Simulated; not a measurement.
# NiTe2 (P-3m1): relaxation of cell and ions, part 2 of 2

The task is a relaxation of cell and ions, for NiTe2 (P-3m1), with the program through its Python package. Earlier steps stand in the parts before.

### 6 Again, from the shell

The COD entry's cell or inner coordinates are ideal or old and differ from later refinements, so a difference from it is no clean test against experiment.

The engine's input of that run, saved to a file, gives the whole log.

input.yaml reads:

```yaml
crystal:
  lattice:
    - [3.861, 0.0, 0.0]
    - [-1.9305, 3.34372408, 0.0]
    - [0.0, 0.0, 5.297]
  atoms:
    - { symbol: Ni, position: [0.0, 0.0, 0.0] }
    - { symbol: Te, position: [0.3333333333333, 0.6666666666667, 0.25] }
    - { symbol: Te, position: [0.6666666666667, 0.3333333333333, 0.75] }
basis:
  ecutwfc: 630.0
  xc_grid: 2
kpoints:
  mp_grid: { grid: [6, 6, 4] }
hamiltonian:
  xc: pbesol
magnetization:
  spin_polarized: true
  per_species: { Ni: 1.0 }
scf:
  lower_state_search: "off"
  occupations: { method: cold, width: 0.3 }
  eigensolver: { kind: davidson, mixed_precision: false }
relax:
  f_tol: 0.1
  cell: { fix: [angles] }
output:
  dos: { de: 0.05, projected: true }
```

Launch:

```
$ dft run input.yaml --threads 1 --pin off --max-ram 3072MiB --backend cpu --events-out ev --progress --plain --runs-dir out
```

The log of the run:

```text
Warning: crystal.symmetry: narrowed to the stabiliser of the fixed cell quantities (relax.cell.fix) — unitary ops 12 → 4. The narrowing is safe, since a smaller group never makes results wrong: the run goes on under it, on as many k-points as the starting group would need, or more. Excluded: 8 operations that would move a fixed cell quantity at a test strain (relax.cell.fix fixes alpha, beta, gamma). The cell can leave their symmetry as it relaxes.
Warning: RAYON_NUM_THREADS=1 ignored (pool sized by the plan → 1); use --threads N
The last accepted step is kept in <dir> (removed where the run ends without a failure and the disk answers)
Engine: dft, aarch64-unknown-linux-gnu
Pseudopotentials: kind: paw
Pseudopotential: Ni, paw, valence charge 18, recommended cutoff 420 eV (normal), Ni.paw
Pseudopotential: Te, paw, valence charge 16, recommended cutoff 420 eV (normal), Te.paw
Functional definition: PBEsol
  exchange = pbesol_x
  correlation = pbesol_c
Crystal: 3 atoms, lattice volume = 68.385 Å³
Basis set: ecut = 630 eV, 2451 PW (Γ), exchange–correlation on 64×64×90 points (8 copies of the dense FFT grid, shifted against one another)
Bands: 31, of which v1, the nominal top of the filled ones, is band 25 counted from 1 (24 counted from 0)
Symmetry: 4 space group operations
k-points: 47 of 144
Non-local potential: Ni, projectors of the file, l = 0: 3, l = 1: 2, l = 2: 3, l = 3: 1
Non-local potential: Te, projectors of the file, l = 0: 2, l = 1: 2, l = 2: 2, l = 3: 2
PAW form: soft (Blöchl's): semilocal exchange-correlation on the pseudo side does not see the compensation charge
PAW frozen core: Ni, regenerated for the run's functional, and the local potential with it (the file was generated under x = pbe(κ = 0.804, μ = 0.2195149727645171), c = pbe(β = 0.06672455060314922))
PAW frozen core: Te, regenerated for the run's functional, and the local potential with it (the file was generated under x = pbe(κ = 0.804, μ = 0.2195149727645171), c = pbe(β = 0.06672455060314922))
PAW one-centre angular grid: Ni, 590 points (default); XC on 64 Gauss nodes
PAW one-centre angular grid: Te, 590 points (default); XC on 64 Gauss nodes
Initial density: superposition of atomic densities (chi_scale 0.1, normalization cell)
Starting moments: Σ|m| = 1 μB on 1 of 3 sites
Initial wavefunctions: pseudopotential atomic-orbital guess
Functional: x = pbesol(κ = 0.804, μ = 0.12345679012345678), c = pbesol(β = 0.046)
iter 1 solved again at ethr=2.94e-2 eV; its pass at ethr=1.00e-1 eV (dr2=1.47e1 eV) is discarded
SCF iter   1: F=—  HF=-19610.526235 eV  |F-HF|=—  |Δ(HF+E_count)|=         —  Δρ=1.16e-1 (↑2.74e-2 ↓1.16e-1)  dr2=1.51e1  dr2_m=1.33e0  M=0.145 μB ∫|m|=0.182 μB  β_m=0.30  ethr=2.94e-2  ⟨swp⟩=2.1  Hψ=13959  notcnv=0
preconditioner: auto → Kerker (q_TF=auto, 2.590 Å⁻¹)  [metal: Δε(μ)=0.026 eV  Ē_g=9.618 eV  σ=0.300 eV  W_gap=0.06  n_scr=22 (ndim 8)  ℏωp=21.1 eV  f_vac=0.004  D(μ)=1.83/eV (n_scr^D=8)]
spin=Collinear: Kerker preconditioning applied to the charge; magnetization (m = ρ↑ − ρ↓) channel mixes plain (no charge-response kernel on spin).
SCF iter   2: F=—  HF=-19609.330040 eV  |F-HF|=—  |Δ(HF+E_count)|=    1.20e0  S|Δr|=    0.00e0  Δρ=5.70e-2 (↑5.70e-2 ↓2.19e-2)  dr2=1.61e0  dr2_m=3.95e-1  M=0.187 μB ∫|m|=0.328 μB  β_m=0.30  ethr=2.94e-2  ⟨swp⟩=3.1  Hψ=6283  notcnv=0
SCF iter   3: F=—  HF=-19609.059096 eV  |F-HF|=—  |Δ(HF+E_count)|=   2.71e-1  S|Δr|=    0.00e0  Δρ=3.86e-2 (↑1.44e-2 ↓3.86e-2)  dr2=1.90e0  dr2_m=3.37e-1  M=0.136 μB ∫|m|=0.214 μB  β_m=0.30  ethr=3.21e-3  ⟨swp⟩=4.2  Hψ=7077  notcnv=0  defer=13
SCF iter   4: F=—  HF=-19609.015669 eV  |F-HF|=—  |Δ(HF+E_count)|=   4.34e-2  S|Δr|=    0.00e0  Δρ=5.48e-2 (↑5.48e-2 ↓3.23e-2)  dr2=4.65e0  dr2_m=8.84e-2  M=0.180 μB ∫|m|=0.303 μB  β_m=0.30  ethr=3.21e-3  ⟨swp⟩=4.1  Hψ=7210  notcnv=0  defer=13
iter 5 solved again at ethr=6.65e-5 eV; its pass at ethr=3.21e-3 eV (dr2=3.33e-2 eV) is discarded
SCF iter   5: F=—  HF=-19608.751002 eV  |F-HF|=—  |Δ(HF+E_count)|=   2.65e-1  S|Δr|=    0.00e0  Δρ=1.53e-2 (↑1.17e-2 ↓1.53e-2)  dr2=4.53e-2  dr2_m=1.12e-1  M=0.123 μB ∫|m|=0.205 μB  β_m=0.30  ethr=6.65e-5  ⟨swp⟩=4.9  Hψ=13289  notcnv=0  defer=2
eigensolver tolerance schedule calibrated: the retry pair's looser diagonalisation under-reported the residual by θ = 0.27 (0.16/decade); ethr = c·dr2/N_el runs at the constant in force after the calibration composes with the one it found (an armed cap, an earlier calibration), c = 4.0e-2
SCF iter   6: F=—  HF=-19608.775769 eV  |F-HF|=—  |Δ(HF+E_count)|=   2.48e-2  S|Δr|=    0.00e0  Δρ=2.11e-2 (↑2.11e-2 ↓2.91e-3)  dr2=3.40e-1  dr2_m=5.85e-2  M=0.119 μB ∫|m|=0.202 μB  β_m=0.30  ethr=3.65e-5  ⟨swp⟩=5.0  Hψ=7865  notcnv=0
SCF iter   7: F=—  HF=-19608.750280 eV  |F-HF|=—  |Δ(HF+E_count)|=   2.55e-2  S|Δr|=    0.00e0  Δρ=1.72e-2 (↑2.16e-3 ↓1.72e-2)  dr2=1.34e-1  dr2_m=5.43e-2  M=0.091 μB ∫|m|=0.154 μB  β_m=0.30  ethr=3.65e-5  ⟨swp⟩=5.0  Hψ=7943  notcnv=0
SCF iter   8: F=—  HF=-19608.754767 eV  |F-HF|=—  |Δ(HF+E_count)|=   4.49e-3  S|Δr|=    0.00e0  Δρ=1.28e-2 (↑2.46e-3 ↓1.28e-2)  dr2=6.03e-2  dr2_m=3.52e-2  M=0.078 μB ∫|m|=0.136 μB  β_m=0.30  ethr=3.65e-5  ⟨swp⟩=2.4  Hψ=5391  notcnv=0
SCF iter   9: F=—  HF=-19608.759035 eV  |F-HF|=—  |Δ(HF+E_count)|=   4.27e-3  S|Δr|=    0.00e0  Δρ=9.22e-3 (↑3.02e-3 ↓9.22e-3)  dr2=2.27e-2  dr2_m=2.33e-2  M=0.068 μB ∫|m|=0.121 μB  β_m=0.30  ethr=3.65e-5  ⟨swp⟩=2.0  Hψ=5325  notcnv=0
SCF iter  10: F=—  HF=-19608.759849 eV  |F-HF|=—  |Δ(HF+E_count)|=   8.14e-4  S|Δr|=    0.00e0  Δρ=6.74e-3 (↑3.62e-3 ↓6.74e-3)  dr2=5.79e-3  dr2_m=1.68e-2  M=0.059 μB ∫|m|=0.104 μB  β_m=0.30  ethr=1.83e-5  ⟨swp⟩=2.6  Hψ=5473  notcnv=0
Mixer restart at iter 10: flushing history
spin-set hold released at iteration 10 (site moments contracting): the magnetisation degrees of freedom join the quasi-Newton model from the next iteration; the mixer history was flushed
SCF iter  11: F=—  HF=-19608.760748 eV  |F-HF|=—  |Δ(HF+E_count)|=   8.99e-4  S|Δr|=    0.00e0  Δρ=4.78e-3 (↑4.78e-3 ↓3.91e-3)  dr2=3.27e-4  dr2_m=1.18e-2  M=0.051 μB ∫|m|=0.090 μB  β_m=0.65  ethr=4.67e-6  ⟨swp⟩=3.9  Hψ=6123  notcnv=0
SCF iter  12: F=—  HF=-19608.765084 eV  |F-HF|=—  |Δ(HF+E_count)|=   4.34e-3  S|Δr|=    0.00e0  Δρ=6.94e-3 (↑1.34e-3 ↓6.94e-3)  dr2=3.47e-2  dr2_m=5.02e-3  M=0.033 μB ∫|m|=0.060 μB  β_m=0.40  ethr=2.63e-7  ⟨swp⟩=5.6  Hψ=8816  notcnv=0  recentre
SCF iter  13: F=—  HF=-19608.762913 eV  |F-HF|=—  |Δ(HF+E_count)|=   2.17e-3  S|Δr|=    0.00e0  Δρ=3.53e-3 (↑3.53e-3 ↓8.77e-4)  dr2=3.49e-3  dr2_m=3.01e-3  M=0.027 μB ∫|m|=0.049 μB  β_m=0.59  ethr=2.63e-7  ⟨swp⟩=6.0  Hψ=8991  notcnv=0
SCF iter  14: F=—  HF=-19608.763311 eV  |F-HF|=—  |Δ(HF+E_count)|=   3.98e-4  S|Δr|=    0.00e0  Δρ=2.61e-4 (↑1.32e-4 ↓2.61e-4)  dr2=7.01e-5  dr2_m=4.09e-6  M=0.002 μB ∫|m|=0.004 μB  β_m=0.80  ethr=2.63e-7  ⟨swp⟩=4.5  Hψ=7861  notcnv=0
SCF iter  15: F=—  HF=-19608.763322 eV  |F-HF|=—  |Δ(HF+E_count)|=   1.03e-5  S|Δr|=    0.00e0  Δρ=1.81e-4 (↑1.19e-4 ↓1.81e-4)  dr2=4.80e-5  dr2_m=8.20e-7  M=0.001 μB ∫|m|=0.002 μB  β_m=0.90  ethr=5.65e-8  ⟨swp⟩=3.0  Hψ=5964  notcnv=0
SCF iter  16: F=—  HF=-19608.763321 eV  |F-HF|=—  |Δ(HF+E_count)|=   1.18e-6  S|Δr|=    0.00e0  Δρ=3.32e-5 (↑1.47e-5 ↓3.32e-5)  dr2=1.38e-6  dr2_m=8.78e-8  M=0.000 μB ∫|m|=0.001 μB  β_m=0.83  ethr=3.86e-8  ⟨swp⟩=2.5  Hψ=5419  notcnv=0
SCF iter  17: F=—  HF=-19608.763321 eV  |F-HF|=—  |Δ(HF+E_count)|=   1.86e-7  S|Δr|=    0.00e0  Δρ=1.39e-5 (↑1.39e-5 ↓7.55e-6)  dr2=2.22e-7  dr2_m=1.06e-8  M=0.000 μB ∫|m|=0.000 μB  β_m=0.92  ethr=1.11e-9  ⟨swp⟩=4.2  Hψ=8373  notcnv=0
iter 18 did not close the SCF: its close was put off for a magnetic moment that had not settled (scf_convergence_deferred on its scf_iter line)
SCF iter  18: F=-19608.763321 eV  HF=-19608.763321 eV  |F-HF|=3.70e-9  |Δ(HF+E_count)|=   3.11e-9  S|Δr|=    0.00e0  Δρ=2.67e-6 (↑2.67e-6 ↓1.81e-6)  dr2=1.32e-8  dr2_m=3.43e-10  M=0.000 μB ∫|m|=0.000 μB  β_m=0.96  ethr=1.79e-10  ⟨swp⟩=2.6  Hψ=5443  notcnv=0
SCF iter  19: F=-19608.763321 eV  HF=-19608.763321 eV  |F-HF|=4.59e-9  |Δ(HF+E_count)|=   2.50e-9  S|Δr|=    0.00e0  Δρ=1.62e-6 (↑1.62e-6 ↓1.40e-6)  dr2=6.34e-9  dr2_m=1.87e-11  M=-0.000 μB ∫|m|=0.000 μB  ethr=1.06e-11  ⟨swp⟩=4.5  Hψ=8306  notcnv=0
WARN: the starting moments were not kept: the SCF closed with an absolute magnetisation of 5.1e-6 μB, where they sum to 1 μB in size (1 site). That is at most 0.1 of that sum. Measured as dr2_m measures the in/out step, that magnetisation stands 3.2e-11 eV from none, at or under the dr2_threshold of 1.0e-7 eV: it is no larger than a step whose dr2_m would equal this threshold. The system may hold no moment; this SCF shows only that its start led to no more than that. To try another start: raise the starting moments (crystal.atoms[].spin, magnetization.per_species, magnetization.initial_magnetization, or on a non-collinear deck that types none of these the spinor_matrix: blocks that start its atoms; where the total moment is fixed, keep their sum and leave initial_magnetization as it is; typed ones take the place of any that the run laid by itself, positive ones on a crystal's lanthanoids without a Hubbard term where scf.initial_density.shell_occupations: [] is typed) or, if the notice of its spin-set hold's release reads "site moments contracting" or "site moments show no strong build", lengthen the hold (scf.mixing.spin_hold: { on: { confirm: 4 } }). Each may lead to a state that holds a moment. A second SCF, from the converged charge density, with the starting moments and any scf.initial_density.shell_occupations laid on it anew, would have followed, and was not run: the deck does not ask for one (magnetization.retry_lost_moments is false, the default). To let it run, set magnetization.retry_lost_moments: true and run the deck again, where that key's refused combinations let it; where memory then withholds it, that run's warning says so.
SCF 1 converged in 19 iterations: F = -19608.763321 eV  dr2 = 6.34e-9
  Residual-converged pass: ⟨swp⟩=2.1  Hψ=4351  notcnv=0  max |occ|·‖R‖ = 6.6e-6 eV (tolerance 6.7e-6 eV)  dr2=6.38e-9  dr2_m=1.72e-11  dr2_onsite=7.85e-10  max |Δocc| = 1.1e-10
relax step   1: F+E_penalty+E_count = -19608.76332073 eV  Δ(F+E_penalty+E_count) = +0.000e0 eV  max|allowed force component| = 3.002e-1 eV/Å  Δτ_max = 0.0000 Å  P = -3.348 GPa  Ω = 68.385 Å³  fix = [alpha, beta, gamma]  reactions: alpha -0.000, beta +0.000, gamma +0.000 GPa/rad  (19 SCF iters, dr2 threshold 1.00e-7 eV, accepted)
[... 22 lines left out ...]
relax step   2: F+E_penalty+E_count = -19608.77461326 eV  Δ(F+E_penalty+E_count) = -1.129e-2 eV  max|allowed force component| = 1.310e-2 eV/Å  Δτ_max = 0.0259 Å  P = +2.930 GPa  Ω = 63.044 Å³  energy of the carried Pulay correction = +2.547e-4 eV  fix = [alpha, beta, gamma]  reactions: alpha -0.000, beta +0.000, gamma -0.000 GPa/rad  (10 SCF iters, dr2 threshold 3.00e-7 eV, accepted)
[... 21 lines left out ...]
relax step   3: F+E_penalty+E_count = -19608.78890471 eV  Δ(F+E_penalty+E_count) = -1.429e-2 eV  max|allowed force component| = 2.367e-1 eV/Å  Δτ_max = 0.0538 Å  P = -0.016 GPa  Ω = 66.239 Å³  energy of the carried Pulay correction = +9.822e-5 eV  fix = [alpha, beta, gamma]  reactions: alpha -0.000, beta +0.000, gamma +0.000 GPa/rad  (12 SCF iters, dr2 threshold 3.00e-7 eV, accepted)
[... 20 lines left out ...]
relax step   4: F+E_penalty+E_count = -19608.79571031 eV  Δ(F+E_penalty+E_count) = -6.806e-3 eV  max|allowed force component| = 8.552e-3 eV/Å  Δτ_max = 0.0264 Å  P = -0.038 GPa  Ω = 65.637 Å³  energy of the carried Pulay correction = +1.267e-4 eV  fix = [alpha, beta, gamma]  reactions: alpha +0.000, beta -0.000, gamma -0.000 GPa/rad  (9 SCF iters, dr2 threshold 3.00e-7 eV, accepted)
[... 17 lines left out ...]
relax step   5: F+E_penalty+E_count = -19608.79579069 eV  Δ(F+E_penalty+E_count) = -8.038e-5 eV  max|allowed force component| = 1.685e-3 eV/Å  Δτ_max = 0.0020 Å  P = +0.004 GPa  Ω = 65.544 Å³  energy of the carried Pulay correction = +1.311e-4 eV  fix = [alpha, beta, gamma]  reactions: alpha -0.000, beta +0.000, gamma -0.000 GPa/rad  (7 SCF iters, dr2 threshold 3.48e-8 eV, accepted)
[... 18 lines left out ...]
relax step   6: F+E_penalty+E_count = -19608.79566621 eV  Δ(F+E_penalty+E_count) = +1.245e-4 eV  max|allowed force component| = 1.693e-3 eV/Å  Δτ_max = 0.0000 Å  P = +0.004 GPa  Ω = 65.544 Å³  fix = [alpha, beta, gamma]  reactions: alpha -0.000, beta +0.000, gamma +0.000 GPa/rad  stress off target by 1.60e-2 GPa on what of the cell is left free  SCF on the basis re-selected at this cell (its energy is not comparable with the rows above)  (9 SCF iters)
basis re-selected at this cell: Δ(F+E_penalty+E_count) = +1.245e-4 eV, ΔP = -0.001 GPa vs the last step (what re-selecting the basis moved, of the pressure what is left beyond the Pulay correction that the steps carried, after the strain that the cell walked since its last selection, with what the two solves' SCF thresholds leave and, on support functions, any second-order correction that the steps lacked; it is no measure of the basis error at this ecutwfc). This SCF's stress stands 1.60e-2 GPa from its target on what of the cell is left free (relax.cell.stress_tol is 5.00e-2 GPa) and its largest allowed force component is 1.69e-3 eV/Å (relax.f_tol is 1.00e-1 eV/Å): within both
SCF converged after 9 iterations
Stability not checked: this state was not tested for a lower state beside it, because cold or Methfessel-Paxton smearing, or corrected tetrahedra, fill the levels in a way that the test cannot read (fill_not_monotonic; see scf.lower_state_search)
Magnetization: 0.0000 μB (25.0000 up, 25.0000 down)
Absolute magnetization: 0.0000 μB (∫|ρ↑−ρ↓|, with the PAW one-centre terms)
Spin contamination: 0.0000 ħ² per cell (⟨S²⟩ above its minimum at these occupations)
Per-site moments (μB) at R_I (Å): [(3.107863521827597e-8, 1.0561717108835214), (-9.80301321772415e-10, 1.0561717108835216), (-9.803015359403988e-10, 1.0561717108835214)]
Free energy (F): -19608.795666 eV
Harris-Foulkes:  -19608.795666 eV  (|F-HF|=7.28e-12)
Internal energy: -19608.790121 eV  (E = F + TS)
E sigma→0 (E₀):  -19608.793818 eV
Entropy (-TS):   -0.005545 eV (-1.848 meV/atom)
Fermi energy:    12.954946 eV
Step filling:    the computed levels leave a gap of 0.0000 eV = 0.0 smearing widths at the electron count; against every level under it full and every level over it empty, smearing changes F+E_penalty+E_count by -2.994 meV and its σ→0 estimate by -1.145 meV
--- Per-component energies (eV) ---
  E_band       = -788.842327
  E_kinetic    = 648.812165
  E_local      = -6875.992822  (includes V_loc(G=0)·N_el)
  E_nonlocal   = 23.485148
  E_hartree    = 3512.239869
  E_xc         = -332.875741
  E_vxc        = -319.903424  (∫ρ·V_xc dr)
  E_paw        = -10767.523755  (= ΣΔE_a)
  E_vpaw       = -1289.723322  (= ΣTr[D̂ρ^β])
  E_aug_tail   = 0.000214  (compensation charges beyond the density's cutoff)
  E_ewald      = -5817.882118
  E_core_change = 0.946919  (= ΣΔE_core)
  E_smearing   = -0.005545  (= −TS)
  E_closure    = 0.000000  (closes the sum)
  Σ components = -19608.795666   (vs F -19608.795666, Δ=0.00e0)
--- Forces (eV/Å), atoms counted from 1 ---
  atom   1  Ni     0.00000000     0.00000000     0.00000000
  atom   2  Te    -0.00000001     0.00000000     0.00169335
  atom   3  Te     0.00000001    -0.00000000    -0.00169335
  max |Σ_I F_I| component: 0.00e0 eV/Å
--- Stress (GPa, compression-positive) ---
        0.013262      -0.000000      -0.000000
       -0.000000       0.013262       0.000000
       -0.000000       0.000000      -0.015952
  P = ⅓ Tr σ = 0.0035 GPa (0.035 kbar)
--- Band table (eV; the first three rows and the last of 94) ---
  k-point 0 ↑: bands = ["-90.3410", "-50.9113", "-50.9113", "-50.8619", "-24.3539", "-24.3539", "-24.3498", "-24.3451", "-24.3259", "-24.3259", "-24.3123", "-24.3123", "-24.3111", "-24.3111", "-1.2027", "2.4736", "6.5790", "9.1061", "9.1061", "10.6634", "10.6634", "11.1830", "13.1683", "13.1683", "13.8120", "13.8120", "15.4181", "16.2925", "18.4372", "19.3536", "19.3536"]
[... 3 lines left out ...]
--- Relaxed structure (5 steps of the walk, 5 accepted, 1 SCFs on fresh bases) ---
  F+E_penalty+E_count = -19608.79566621 eV   max|allowed force component| = 1.693e-3 eV/Å   (the final SCF, on the basis selected at the relaxed cell)
  cell:  # Å, volume = 65.5445 Å³
    - [3.831193425651806, -2.193368327178694e-18, -1.8475228323396403e-80]
    - [-1.915596712825903, 3.3179108334263923, 6.955038610302649e-81]
    - [-2.5346616028940096e-80, -3.6159690211308098e-81, 5.1562881488203685]
  atoms:
    - { symbol: Ni, position: [-3.5706665474491985e-26, 5.759835133381861e-35, -2.420369946780824e-122] }
    - { symbol: Te, position: [0.3333333335285072, 0.666666666471493, 0.2501010604186875] }
    - { symbol: Te, position: [0.6666666664714929, 0.33333333352850725, 0.7498989395813126] }
```

Run time: 3.1 min. Hardware: 1 thread of Arm Neoverse V1, shared host; peak memory 0.51 GiB.

Script and command line differ by 0.000 meV in the energy.

### 7 Summary of results

The summary covers parts 1 to 2. Changes of volume or cell count from the first structure of part 1.

```
                                         quantity                                                                       value
                                      free energy                                         -19608.7957 eV (-6536.2652 eV/atom)
                           moment, net / absolute                                                     0.00 / 0.00 μB per cell
                          moves of the relaxation                                                                           4
energy gained (ahead of the last change of basis)                                                               10.8 meV/atom
                     last largest force component                                                                 0.0017 eV/Å
                        relaxed conventional cell  a = 3.831 Å, b = 3.831 Å, c = 5.156 Å, α = 90.00°, β = 90.00°, γ = 120.00°
                           space group at the end                                                                       P-3m1
```

Over 4 moves the cell shrank by 4.2 % in volume, and the space group stayed P-3m1. The starting moments died away: the state reached is non-magnetic. The SCF didn't keep the moments it started from (some shrank, vanished or turned); what is printed is the state reached. The mesh is modest for a metal, so energies can be off by several to tens of meV an atom and pressures by half a GPa or more; differences at equal mesh fare better. Projections exist only for the shells that the potentials hold, some of them semicore, and samples at single energies can miss narrow peaks. Energies along a relaxation are free energies. Rows at an unchanged volume are solved on a plane-wave basis chosen afresh for that cell, so the energy jumps there and such rows are no steps of the walk. Of the deposited cell: the entry's cell lengths or inner coordinates differ somewhat from later room-temperature determinations. The computed bands are complete only to about 5.9 eV above the Fermi level; beyond that the density of states is undercounted. The starting moments were not kept in at least one run, so it stands on a weaker or other magnetic state than the one typed.
